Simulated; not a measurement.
# Cs3Bi: band gap under strain, part 2 of 2

Plane waves, PAW. Earlier steps stand in the parts before.

## (6) +3.6 % biaxial strain in x and y, free along z: r2SCAN

input.yaml

```yaml
crystal:
  lattice:
    - [0.0, 4.8499213434, 4.4448259842]
    - [4.8499213434, 0.0, 4.4448259842]
    - [4.8499213434, 4.8499213434, 0.0]
  atoms:
    - { symbol: Cs, position: [0.25, 0.25, 0.25] }
    - { symbol: Cs, position: [0.75, 0.75, 0.75] }
    - { symbol: Cs, position: [0.5, 0.5, 0.5] }
    - { symbol: Bi, position: [0.0, 0.0, 0.0] }
kpoints:
  mp_grid: { grid: [6, 6, 6] }
  band_path:
    path:
      - [0.0, 0.0, 0.0]
      - [0.5, 0.0, 0.5]
      - [0.625, 0.25, 0.625]
      - [0.375, 0.375, 0.75]
      - [0.5, 0.5, 0.5]
      - [0.5, 0.25, 0.75]
      - [0.0, 0.5, 0.5]
    npoints: 1
hamiltonian:
  xc: r2scan
scf:
  occupations: { method: fixed }
  n_extra_bands: 5
output:
  forces: true
  stress: true
  eigenvalues: true
```

Command:

```bash
$ dft run input.yaml --threads 4 --pin off --max-ram 4608MiB --backend cpu --events-out ev --progress --plain --runs-dir out
```

Log, shortened:

```text
Warning: RAYON_NUM_THREADS=4 ignored (pool sized by the plan → 4); use --threads N
scf.n_extra_bands = 5 over 21 filled bands (N_el = 42.0): the run solves 26 bands
[...]
Pseudopotentials: kind: paw
Pseudopotential: Cs, paw, valence charge 9, recommended cutoff 500 eV (meta_gga), Cs.paw
Pseudopotential: Bi, paw, valence charge 15, recommended cutoff 500 eV (meta_gga), Bi.paw
Functional definition: r2SCAN
[...]
Crystal: 4 atoms, lattice volume = 209.100 Å³
Basis set: ecut = 500 eV, 5265 PW (Γ), exchange–correlation on 192×192×216 points (64 copies of the dense FFT grid, shifted against one another)
Bands: 26, of which v1, the nominal top of the filled ones, is band 21 counted from 1 (20 counted from 0)
Symmetry: 16 space group operations
Space group: I4/mmm (ITA 139), of the structure as read, at distance tolerance 5.9e-5 Å
k-points: 30 of 216
[...]
SCF iter   1: F=—  HF=-29470.817691 eV  |F-HF|=—  |Δ(HF+E_count)|=         —  Δρ=5.02e-3  dr2=2.18e-1  dr2_τ=2.88e-3  ethr=1.77e-3  ⟨swp⟩=5.2  Hψ=3447  notcnv=0  defer=64
[...]
SCF iter   7: F=-29470.789049 eV  HF=-29470.789049 eV  |F-HF|=6.44e-10  |Δ(HF+E_count)|=   1.33e-8  Δρ=1.33e-6  dr2=8.64e-9  dr2_τ=7.63e-11  ethr=2.38e-10  ⟨swp⟩=5.0  Hψ=2505  notcnv=0
[...]
NSCF: frozen V_eff on 7 k-points
SCF converged after 7 iterations
Free energy (F): -29470.789049 eV
[...]
E sigma→0 (E₀):  -29470.789049 eV
Fermi energy:    5.913659 eV
[...]
--- Forces (eV/Å), atoms counted from 1 ---
  atom   1  Cs     0.00000000     0.00000000     0.00000000
  atom   2  Cs     0.00000000     0.00000000     0.00000000
  atom   3  Cs     0.00000000    -0.00000000     0.00000000
  atom   4  Bi    -0.00000000    -0.00000000    -0.00000000
[...]
--- Stress (GPa, compression-positive) ---
       -0.264697       0.000000       0.000000
        0.000000      -0.264697       0.000000
        0.000000       0.000000       0.047905
  P = ⅓ Tr σ = -0.1605 GPa (-1.605 kbar)
--- Band table (eV; the first three rows and the last of 30) ---
[... band rows left out ...]
[...]
```

It took 8.4 s on 4 threads of Arm Neoverse V1, shared host; peak memory 1.1 GiB.

Gap with r2SCAN: 0.65 eV, valence top at X, conduction bottom at Γ. Least direct gap: 0.99 eV.

Stress along x, y, z: -0.26, -0.26, 0.05 GPa (compression positive).

## (7) +3.6 % biaxial strain in x and y, free along z: HSE06

Changes to input.yaml since step 6:

```diff
@@ -11,3 +11,3 @@
 kpoints:
-  mp_grid: { grid: [6, 6, 6] }
+  mp_grid: { grid: [4, 4, 4] }
   band_path:
@@ -23,3 +23,3 @@
 hamiltonian:
-  xc: r2scan
+  xc: hse06
 scf:
```

Command:

```bash
$ dft run input.yaml --threads 4 --pin off --max-ram 4608MiB --backend cpu --events-out ev --progress --plain --runs-dir out
```

Log, shortened:

```text
Warning: output.stress: scf.convergence.dr2_threshold = 1e-7 eV (the SCF's general default) is looser than the 4e-10 eV advised for a printed stress (1e-10 eV for each atom of the cell: 4). What an SCF threshold leaves in a stress goes as its square root, and in the free energy as the [...]
Warning: output.stress: scf.exx.energy_threshold = 1e-6 eV is looser than the 4e-8 eV advised for a stress under a hybrid functional (1e-8 eV for each atom of the cell: 4). Every SCF of the exchange loop can meet its threshold on dr2 while the loop round them stops early: no threshold on [...]
Warning: RAYON_NUM_THREADS=4 ignored (pool sized by the plan → 4); use --threads N
scf.n_extra_bands = 5 over 21 filled bands (N_el = 42.0): the run solves 26 bands
[...]
Pseudopotentials: kind: paw
Pseudopotential: Cs, paw, valence charge 9, recommended cutoff 420 eV (normal), Cs.paw
Pseudopotential: Bi, paw, valence charge 15, recommended cutoff 420 eV (normal), Bi.paw
Functional definition: HSE06
[...]
davidson cushion auto → on  (no smearing: the cushion is to keep the highest requested band from converging to the state above it; pin scf.eigensolver.cushion to override)
[...]
the search or the solves at the SCF's close seem to have found levels that the self-consistency loop had missed (the run counts 1). By its estimate they hold under 1e-12 electrons; where the run keeps them, the occupations were computed again with them
NSCF: frozen V_eff on 7 k-points
hybrid SCF converged: 2 outer / 11 inner (+5 warm-up), last move |dexx| = 4.08e-7 eV, tail = 9.15e-9 eV
Stability not checked: this state was not tested for a lower state beside it, because the functional holds exact exchange (a hybrid, or Hartree-Fock), whose exchange loop this test does not read (fock_operator; see scf.lower_state_search)
Free energy (F): -29428.893915 eV
Frozen-core exchange: fock
[...]
E sigma→0 (E₀):  -29428.893915 eV
Fermi energy:    5.693595 eV
[...]
--- Forces (eV/Å), atoms counted from 1 ---
  atom   1  Cs    -0.00000000    -0.00000000     0.00000000
  atom   2  Cs     0.00000000    -0.00000000     0.00000000
  atom   3  Cs     0.00000000     0.00000000     0.00000000
  atom   4  Bi    -0.00000000     0.00000000     0.00000000
[...]
--- Stress (GPa, compression-positive) ---
       -0.106697       0.000000       0.000000
        0.000000      -0.106697       0.000000
        0.000000       0.000000       0.196810
  P = ⅓ Tr σ = -0.0055 GPa (-0.055 kbar)
--- Band table (eV; the first three rows and the last of 13) ---
[... band rows left out ...]
[...]
```

It took 2.1 min on 4 threads of Arm Neoverse V1, shared host; peak memory 3.6 GiB.

The HSE06 gap is 0.66 eV and indirect (X to Γ), with 1.00 eV as the least direct one.

## (8) +2.7 % equal strain in all directions: PBE

The symmetry is Fm-3m (No. 225, cubic); a = 9.610 Å in the conventional setting, 55.47 Å³ an atom. Cs has 4 Cs at 4.16 Å and 4 Bi at 4.16 Å; Cs has 8 Cs at 4.16 Å; Bi has 8 Cs at 4.16 Å.

Changes to input.yaml since step 7:

```diff
@@ -2,5 +2,5 @@
   lattice:
-    - [0.0, 4.8499213434, 4.4448259842]
-    - [4.8499213434, 0.0, 4.4448259842]
-    - [4.8499213434, 4.8499213434, 0.0]
+    - [0.0, 4.8049886616, 4.8049886616]
+    - [4.8049886616, 0.0, 4.8049886616]
+    - [4.8049886616, 4.8049886616, 0.0]
   atoms:
@@ -11,3 +11,3 @@
 kpoints:
-  mp_grid: { grid: [4, 4, 4] }
+  mp_grid: { grid: [6, 6, 6] }
   band_path:
@@ -23,5 +23,5 @@
 hamiltonian:
-  xc: hse06
+  xc: pbe
 scf:
-  occupations: { method: fixed }
+  occupations: { method: fermi_dirac, width: 0.02 }
   n_extra_bands: 5
```

Command:

```bash
$ dft run input.yaml --threads 4 --pin off --max-ram 4608MiB --backend cpu --events-out ev --progress --plain --runs-dir out
```

Log:

```text
Warning: RAYON_NUM_THREADS=4 ignored (pool sized by the plan → 4); use --threads N
scf.n_extra_bands = 5 over 21 filled bands (N_el = 42.0): the run solves 26 bands
Engine: dft, aarch64-unknown-linux-gnu
Pseudopotentials: kind: paw
Pseudopotential: Cs, paw, valence charge 9, recommended cutoff 420 eV (normal), Cs.paw
Pseudopotential: Bi, paw, valence charge 15, recommended cutoff 420 eV (normal), Bi.paw
Functional definition: PBE
  parameter kappa = 0.804
  parameter beta = 0.06672455060314922
  exchange = pbe_x(kappa = kappa, mu = beta*pi^2/3)
  correlation = pbe_c(beta = beta)
Crystal: 4 atoms, lattice volume = 221.874 Å³
Basis set: ecut = 420 eV, 4285 PW (Γ), exchange–correlation on 96×96×96 points (8 copies of the dense FFT grid, shifted against one another)
Bands: 26, of which v1, the nominal top of the filled ones, is band 21 counted from 1 (20 counted from 0)
Symmetry: 48 space group operations
Space group: Fm-3m (ITA 225), of the structure as read, at distance tolerance 6.1e-5 Å
k-points: 16 of 216
Non-local potential: Cs, projectors of the file, l = 0: 3, l = 1: 2, l = 2: 2, l = 3: 2
Non-local potential: Bi, projectors of the file, l = 0: 2, l = 1: 2, l = 2: 2, l = 3: 2
PAW form: soft (Blöchl's): semilocal exchange-correlation on the pseudo side does not see the compensation charge
PAW one-centre angular grid: Cs, 194 points (default); XC on 64 Gauss nodes
PAW one-centre angular grid: Bi, 590 points (default); XC on 64 Gauss nodes
Initial density: superposition of atomic densities (neutral atoms: chi_scale 0, normalization atom), corrected by the library's trained network
Initial wavefunctions: pseudopotential atomic-orbital guess
Functional: x = pbe(κ = 0.804, μ = 0.2195149727645171), c = pbe(β = 0.06672455060314922)
SCF iter   1: F=—  HF=-29410.143667 eV  |F-HF|=—  |Δ(HF+E_count)|=         —  Δρ=1.83e-3  dr2=4.00e-2  ethr=1.77e-3  ⟨swp⟩=8.9  Hψ=2194  notcnv=0
preconditioner: auto → Resta (q_TF=auto, 2.067 Å⁻¹)  ε∞=2.7  [insulator: Δε(μ)=0.220 eV  Ē_g=9.723 eV  σ=0.020 eV  W_gap=0.99  n_scr=26 (ndim 8)  ℏωp=12.7 eV  f_vac=0.000  D(μ)=0.01/eV (n_scr^D=0)  ε∞_Penn≈2.7]
SCF iter   2: F=—  HF=-29410.138597 eV  |F-HF|=—  |Δ(HF+E_count)|=   5.07e-3  Δρ=5.98e-4  dr2=1.07e-3  ethr=9.51e-5  ⟨swp⟩=3.7  Hψ=923  notcnv=0  defer=13
SCF iter   3: F=—  HF=-29410.138461 eV  |F-HF|=—  |Δ(HF+E_count)|=   1.36e-4  Δρ=2.83e-4  dr2=3.08e-4  ethr=2.56e-6  ⟨swp⟩=2.0  Hψ=684  notcnv=0  defer=15
SCF iter   4: F=—  HF=-29410.138547 eV  |F-HF|=—  |Δ(HF+E_count)|=   8.62e-5  Δρ=8.22e-5  dr2=2.52e-5  ethr=7.32e-7  ⟨swp⟩=2.9  Hψ=713  notcnv=0  defer=15
SCF iter   5: F=—  HF=-29410.138516 eV  |F-HF|=—  |Δ(HF+E_count)|=   3.10e-5  Δρ=1.44e-5  dr2=1.04e-6  ethr=6.01e-8  ⟨swp⟩=2.0  Hψ=610  notcnv=0  defer=15
SCF iter   6: F=-29410.138516 eV  HF=-29410.138516 eV  |F-HF|=2.22e-9  |Δ(HF+E_count)|=   3.26e-7  Δρ=2.36e-6  dr2=1.63e-8  ethr=2.38e-10  ⟨swp⟩=10.5  Hψ=2470  notcnv=0
SCF 1 converged in 6 iterations: F = -29410.138516 eV  dr2 = 1.63e-8
NSCF: frozen V_eff on 7 k-points
SCF converged after 6 iterations
Free energy (F): -29410.138516 eV
Harris-Foulkes:  -29410.138516 eV  (|F-HF|=2.22e-9)
Internal energy: -29410.138391 eV  (E = F + TS)
E sigma→0 (E₀):  -29410.138454 eV
Entropy (-TS):   -0.000126 eV (-0.031 meV/atom)
Fermi energy:    5.520969 eV
--- Per-component energies (eV) ---
  E_band       = -316.532696
  E_kinetic    = 728.820414
  E_local      = -2719.873292  (includes V_loc(G=0)·N_el)
  E_nonlocal   = 648.712832
  E_hartree    = 948.609492
  E_xc         = -672.742476
  E_vxc        = -521.958072  (∫ρ·V_xc dr)
  E_paw        = -25864.288304  (= ΣΔE_a)
  E_vpaw       = -349.455519  (= ΣTr[D̂ρ^β])
  E_aug_tail   = -0.000440  (compensation charges beyond the density's cutoff)
  E_ewald      = -2479.376618
  E_smearing   = -0.000126  (= −TS)
  E_closure    = 0.000000  (closes the sum)
  Σ components = -29410.138516   (vs F -29410.138516, Δ=0.00e0)
--- Forces (eV/Å), atoms counted from 1 ---
  atom   1  Cs    -0.00000000     0.00000000     0.00000000
  atom   2  Cs     0.00000000    -0.00000000     0.00000000
  atom   3  Cs     0.00000000    -0.00000000    -0.00000000
  atom   4  Bi    -0.00000000     0.00000000     0.00000000
  max |Σ_I F_I| component: 4.63e-18 eV/Å
--- Stress (GPa, compression-positive) ---
       -0.247896      -0.000000       0.000000
        0.000000      -0.247896       0.000000
       -0.000000      -0.000000      -0.247896
  P = ⅓ Tr σ = -0.2479 GPa (-2.479 kbar)
--- Band table (eV; the first three rows and the last of 16) ---
  k-point 0: bands = ["-18.1188", "-17.2539", "-17.2268", "-15.5533", "-15.5533", "-15.5533", "-15.5482", "-15.5482", "-5.0133", "-5.0133", "-5.0133", "-4.2182", "-4.2182", "-4.2182", "-3.9474", "-3.9474", "-3.9474", "-3.4248", "5.1228", "5.1228", "5.1228", "5.5720", "6.7110", "6.7110", "8.3463", "8.3463"]
  k-point 1: bands = ["-18.1173", "-17.2532", "-17.2293", "-15.5533", "-15.5533", "-15.5532", "-15.5482", "-15.5482", "-5.0241", "-5.0241", "-5.0225", "-4.1981", "-4.1981", "-4.1847", "-4.0396", "-3.9563", "-3.9563", "-3.3439", "4.7654", "5.0946", "5.0946", "6.2964", "6.9751", "6.9751", "8.0050", "8.2646"]
  k-point 2: bands = ["-18.1144", "-17.2504", "-17.2358", "-15.5533", "-15.5533", "-15.5529", "-15.5482", "-15.5482", "-5.0445", "-5.0445", "-5.0421", "-4.1917", "-4.1560", "-4.1560", "-4.0862", "-3.9772", "-3.9772", "-3.2490", "4.6233", "5.0691", "5.0691", "7.2150", "7.5946", "7.5946", "7.6732", "8.1544"]
  k-point 15: bands = ["-18.1110", "-17.2482", "-17.2422", "-15.5532", "-15.5531", "-15.5527", "-15.5482", "-15.5482", "-5.1329", "-5.0723", "-4.9928", "-4.3419", "-4.1451", "-4.0436", "-4.0141", "-3.9905", "-3.9765", "-3.1838", "4.7768", "5.1370", "5.3071", "6.8196", "7.0768", "7.7638", "7.8153", "8.1678"]
```

Run time: 2.2 s. Hardware: 4 threads of Arm Neoverse V1, shared host; peak memory 0.57 GiB.

Gap with PBE: 0.14 eV, valence top at X, conduction bottom at Γ. Least direct gap: 0.45 eV.

Levels at the named points, in eV from the top of band v (v: the last filled band by count, c: the next):

| point | v−1 | v | c | c+1 |
| --- | --- | --- | --- | --- |
| Γ | -0.31 | -0.31 | 0.14 | 1.28 |
| X | 0.00 | 0.00 | 1.14 | 1.29 |
| U | -0.33 | -0.16 | 1.43 | 1.63 |
| K | -0.33 | -0.16 | 1.43 | 1.63 |
| L | -0.36 | -0.36 | 2.18 | 2.26 |
| W | -0.49 | -0.16 | 1.43 | 2.04 |

## (9) +2.7 % equal strain in all directions: r2SCAN

Changes to input.yaml since step 8:

```diff
@@ -23,3 +23,3 @@
 hamiltonian:
-  xc: pbe
+  xc: r2scan
 scf:
```

Command:

```bash
$ dft run input.yaml --threads 4 --pin off --max-ram 4608MiB --backend cpu --events-out ev --progress --plain --runs-dir out
```

Log, shortened:

```text
Warning: RAYON_NUM_THREADS=4 ignored (pool sized by the plan → 4); use --threads N
scf.n_extra_bands = 5 over 21 filled bands (N_el = 42.0): the run solves 26 bands
[...]
Pseudopotentials: kind: paw
Pseudopotential: Cs, paw, valence charge 9, recommended cutoff 500 eV (meta_gga), Cs.paw
Pseudopotential: Bi, paw, valence charge 15, recommended cutoff 500 eV (meta_gga), Bi.paw
Functional definition: r2SCAN
[...]
Crystal: 4 atoms, lattice volume = 221.874 Å³
Basis set: ecut = 500 eV, 5601 PW (Γ), exchange–correlation on 200×200×200 points (64 copies of the dense FFT grid, shifted against one another)
Bands: 26, of which v1, the nominal top of the filled ones, is band 21 counted from 1 (20 counted from 0)
Symmetry: 48 space group operations
Space group: Fm-3m (ITA 225), of the structure as read, at distance tolerance 6.1e-5 Å
k-points: 16 of 216
[...]
SCF iter   1: F=—  HF=-29470.808973 eV  |F-HF|=—  |Δ(HF+E_count)|=         —  Δρ=5.09e-3  dr2=2.56e-1  dr2_τ=2.66e-3  ethr=1.77e-3  ⟨swp⟩=8.6  Hψ=2457  notcnv=0
[...]
SCF iter   7: F=-29470.765681 eV  HF=-29470.765681 eV  |F-HF|=3.58e-9  |Δ(HF+E_count)|=   5.77e-9  Δρ=1.50e-6  dr2=1.37e-8  dr2_τ=1.82e-10  ethr=2.38e-10  ⟨swp⟩=5.0  Hψ=1505  notcnv=0
[...]
NSCF: frozen V_eff on 7 k-points
SCF converged after 7 iterations
Free energy (F): -29470.765681 eV
[...]
E sigma→0 (E₀):  -29470.765681 eV
Fermi energy:    5.667401 eV
[...]
--- Forces (eV/Å), atoms counted from 1 ---
  atom   1  Cs     0.00000000    -0.00000000     0.00000000
  atom   2  Cs     0.00000000     0.00000000    -0.00000000
  atom   3  Cs     0.00000000    -0.00000000     0.00000000
  atom   4  Bi    -0.00000000     0.00000000     0.00000000
[...]
--- Stress (GPa, compression-positive) ---
       -0.660870      -0.000000      -0.000000
       -0.000000      -0.660870       0.000000
       -0.000000      -0.000000      -0.660870
  P = ⅓ Tr σ = -0.6609 GPa (-6.609 kbar)
--- Band table (eV; the first three rows and the last of 16) ---
[... band rows left out ...]
[...]
```

It took 6.3 s on 4 threads of Arm Neoverse V1, shared host; peak memory 1.1 GiB.

The r2SCAN gap is 0.59 eV and indirect (X to Γ), with 0.90 eV as the least direct one.

Stress along x, y, z: -0.66, -0.66, -0.66 GPa (compression positive).

## (10) +2.7 % equal strain in all directions: HSE06

Changes to input.yaml since step 9:

```diff
@@ -11,3 +11,3 @@
 kpoints:
-  mp_grid: { grid: [6, 6, 6] }
+  mp_grid: { grid: [4, 4, 4] }
   band_path:
@@ -23,3 +23,3 @@
 hamiltonian:
-  xc: r2scan
+  xc: hse06
 scf:
```

Command:

```bash
$ dft run input.yaml --threads 4 --pin off --max-ram 4608MiB --backend cpu --events-out ev --progress --plain --runs-dir out
```

Log, shortened:

```text
Warning: output.stress: scf.convergence.dr2_threshold = 1e-7 eV (the SCF's general default) is looser than the 4e-10 eV advised for a printed stress (1e-10 eV for each atom of the cell: 4). What an SCF threshold leaves in a stress goes as its square root, and in the free energy as the [...]
Warning: output.stress: scf.exx.energy_threshold = 1e-6 eV is looser than the 4e-8 eV advised for a stress under a hybrid functional (1e-8 eV for each atom of the cell: 4). Every SCF of the exchange loop can meet its threshold on dr2 while the loop round them stops early: no threshold on [...]
Warning: RAYON_NUM_THREADS=4 ignored (pool sized by the plan → 4); use --threads N
scf.n_extra_bands = 5 over 21 filled bands (N_el = 42.0): the run solves 26 bands
[...]
Pseudopotentials: kind: paw
Pseudopotential: Cs, paw, valence charge 9, recommended cutoff 420 eV (normal), Cs.paw
Pseudopotential: Bi, paw, valence charge 15, recommended cutoff 420 eV (normal), Bi.paw
Functional definition: HSE06
[...]
Crystal: 4 atoms, lattice volume = 221.874 Å³
Basis set: ecut = 420 eV, 4285 PW (Γ), exchange–correlation on 96×96×96 points (8 copies of the dense FFT grid, shifted against one another)
[...]
SCF iter   4: F=-29428.882421 eV  HF=-29428.882421 eV  |F-HF|=6.68e-9  |Δ(HF+E_count)|=   1.75e-8  Δρ=1.09e-6  dr2=7.41e-9  ethr=1.32e-10  ⟨swp⟩=3.9  Hψ=466  notcnv=0
[...]
hybrid outer 2: dexx = +5.226e-7 eV, tail = 1.89e-8 eV, Δε = 3.90e-3 eV (about 1.52e-4 eV left of the loop's levels)
NSCF: frozen V_eff on 7 k-points
hybrid SCF converged: 2 outer / 11 inner (+8 warm-up), last move |dexx| = 5.23e-7 eV, tail = 1.89e-8 eV
Stability not checked: this state was not tested for a lower state beside it, because the functional holds exact exchange (a hybrid, or Hartree-Fock), whose exchange loop this test does not read (fock_operator; see scf.lower_state_search)
Free energy (F): -29428.882421 eV
Frozen-core exchange: fock
[...]
E sigma→0 (E₀):  -29428.882421 eV
Entropy (-TS):   -0.000000 eV (-0.000 meV/atom)
Fermi energy:    5.453230 eV
[...]
--- Forces (eV/Å), atoms counted from 1 ---
  atom   1  Cs     0.00000000     0.00000000    -0.00000000
  atom   2  Cs    -0.00000000    -0.00000000    -0.00000000
  atom   3  Cs     0.00000000    -0.00000000     0.00000000
  atom   4  Bi    -0.00000000     0.00000000     0.00000000
[...]
--- Stress (GPa, compression-positive) ---
       -0.507959      -0.000000      -0.000000
       -0.000000      -0.507959      -0.000000
       -0.000000      -0.000000      -0.507959
  P = ⅓ Tr σ = -0.5080 GPa (-5.080 kbar)
--- Band table (eV; the first three rows and the last of 8) ---
[... band rows left out ...]
[...]
```

Run time: 1.9 min. Hardware: 4 threads of Arm Neoverse V1, shared host; peak memory 3 GiB.

HSE06 gives an indirect gap of 0.57 eV, from X to Γ; the least direct gap is 0.88 eV.

## (11) Gaps side by side

The summary covers parts 1 to 2. Changes of volume or cell count from the first structure of part 1.

Least gap in eV (negative: overlap), with the change from the unstrained cell in brackets:

```
                                         state  volume change (%)           PBE        r2SCAN         HSE06
                                     no strain               +0.0          0.33          0.81          0.80
+3.6 % biaxial strain in x and y, free along z               +2.0  0.19 (-0.14)  0.65 (-0.16)  0.66 (-0.14)
         +2.7 % equal strain in all directions               +8.2  0.14 (-0.19)  0.59 (-0.22)  0.57 (-0.23)
```

What this shows: The largest move of the HSE06 gap in the table is -0.232 eV, under +2.7 % equal strain in all directions. PBE and HSE06 differ by 0.47 eV on the unstrained gap, and by at most 0.04 eV on its change: the two disagree on the size of the gap but agree on its response to strain. Spin-orbit coupling is left out of the table, though the cell holds Bi (Z = 83); in an element this heavy it can shift bands and gaps by tenths of an eV.
